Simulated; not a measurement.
**Mg5Sb2Se2: what a guessed cell relaxes into**

The task: take a trial cell of Mg5Sb2Se2 to zero force and stress.

Method: DFT PBE, scalar-relativistic, plane waves, PAW.

## 1. The structure to begin with

The structure is tetragonal, space group P4/mmm (No. 123). The conventional cell has a = 6.534 Å, b = 6.534 Å, c = 4.327 Å, α = 90.00°, β = 90.00°, γ = 90.00°. Around Mg (site symmetry m2m) lie 2 Se at 2.11 to 2.51 Å. Around Mg (site symmetry 4/mmm) lie 2 Se at 2.16 Å. Sb (site symmetry mmm) has 10 Mg at 3.17 to 3.27 Å in its first shell of neighbours. Se (site symmetry 4/mmm) is surrounded by 6 Mg at 2.16 to 2.51 Å. Se (site symmetry 4/mmm) is surrounded by 4 Mg at 2.11 Å.

Coordinates:

```
CELL_PARAMETERS angstrom
6.53423 0.00000 0.00000
0.00000 6.53423 0.00000
0.00000 0.00000 4.32713
ATOMIC_POSITIONS crystal
Mg 0.72875 0.27125 0.50000
Mg 0.27125 0.72875 0.50000
Mg 0.00000 0.00000 0.00000
Mg 0.72875 0.72875 0.50000
Mg 0.27125 0.27125 0.50000
Sb 0.50000 0.00000 0.00000
Sb 0.00000 0.50000 0.00000
Se 0.00000 0.00000 0.50000
Se 0.50000 0.50000 0.50000
```

Recipe of the guess: species swapped into a database cell of Sr2Co2O5 (P4/mmm, No. 123), with Sb on the Sr sites, Se on the Co sites and Mg on the O sites. Lengths come from tabulated atomic sizes and are only a guess.

## 2. A first look at the guess

The input, input.yaml:

```yaml
crystal:
  lattice:
    - [6.53423463, 0.0, 0.0]
    - [0.0, 6.53423463, 0.0]
    - [0.0, 0.0, 4.32712754]
  atoms:
    - { symbol: Mg, position: [0.728746, 0.271254, 0.5] }
    - { symbol: Mg, position: [0.271254, 0.728746, 0.5] }
    - { symbol: Mg, position: [0.0, 0.0, 0.0] }
    - { symbol: Mg, position: [0.728746, 0.728746, 0.5] }
    - { symbol: Mg, position: [0.271254, 0.271254, 0.5] }
    - { symbol: Sb, position: [0.5, 0.0, 0.0] }
    - { symbol: Sb, position: [0.0, 0.5, 0.0] }
    - { symbol: Se, position: [0.0, 0.0, 0.5] }
    - { symbol: Se, position: [0.5, 0.5, 0.5] }
basis:
  ecutwfc: 420
kpoints:
  mp_grid: { grid: [4, 4, 4] }
hamiltonian:
  xc: pbe
scf:
  occupations: { method: gaussian, width: 0.1 }
  lower_state_search: "off"
output:
  forces: true
  stress: true
  eigenvalues: true
```

Launch:

```
$ dft run input.yaml --threads 1 --pin off --max-ram 2560MiB --backend cpu --events-out ev --progress --plain --runs-dir out
```

Standard output, cut to the lines that bear on the results:

```text
Warning: RAYON_NUM_THREADS=1 ignored (pool sized by the plan → 1); use --threads N
[...]
Pseudopotentials: kind: paw
Pseudopotential: Mg, paw, valence charge 10, recommended cutoff 420 eV (normal), Mg.paw
Pseudopotential: Sb, paw, valence charge 15, recommended cutoff 420 eV (normal), Sb.paw
Pseudopotential: Se, paw, valence charge 16, recommended cutoff 420 eV (normal), Se.paw
Functional definition: PBE
[...]
Crystal: 9 atoms, lattice volume = 184.752 Å³
Basis set: ecut = 420 eV, 3603 PW (Γ), exchange–correlation on 90×90×60 points (8 copies of the dense FFT grid, shifted against one another)
Bands: 68, of which v1, the nominal top of the filled ones, is band 56 counted from 1 (55 counted from 0)
[...]
Entropy (-TS):   -0.001257 eV (-0.140 meV/atom)
Fermi energy:    9.726118 eV
[...]
--- Forces (eV/Å), atoms counted from 1 ---
  atom   1  Mg     2.83925334    -2.83925334     0.00000000
  atom   2  Mg    -2.83925334     2.83925334     0.00000000
  atom   3  Mg     0.00000000    -0.00000000     0.00000000
  atom   4  Mg     2.83925334     2.83925334     0.00000000
  atom   5  Mg    -2.83925334    -2.83925334     0.00000000
  atom   6  Sb     0.00000000     0.00000000     0.00000000
  atom   7  Sb     0.00000000    -0.00000000     0.00000000
  atom   8  Se     0.00000000     0.00000000     0.00000000
[...]
--- Stress (GPa, compression-positive) ---
       23.895623       0.000000       0.000000
        0.000000      23.895623       0.000000
        0.000000       0.000000      15.029865
  P = ⅓ Tr σ = 20.9404 GPa (209.404 kbar)
--- Band table (eV; the first three rows and the last of 18) ---
[...]
```

Wall time 26 s (1 thread of Intel Xeon at 2.50GHz (Skylake/Cascade Lake), shared host); peak memory 0.54 GiB.

Read-out: pressure 20.9 GPa, largest force 4.02 eV/Å, gap on this mesh 0.18 eV. A cheap, loose relaxation comes first.

(Continued in part 2 of 3.)
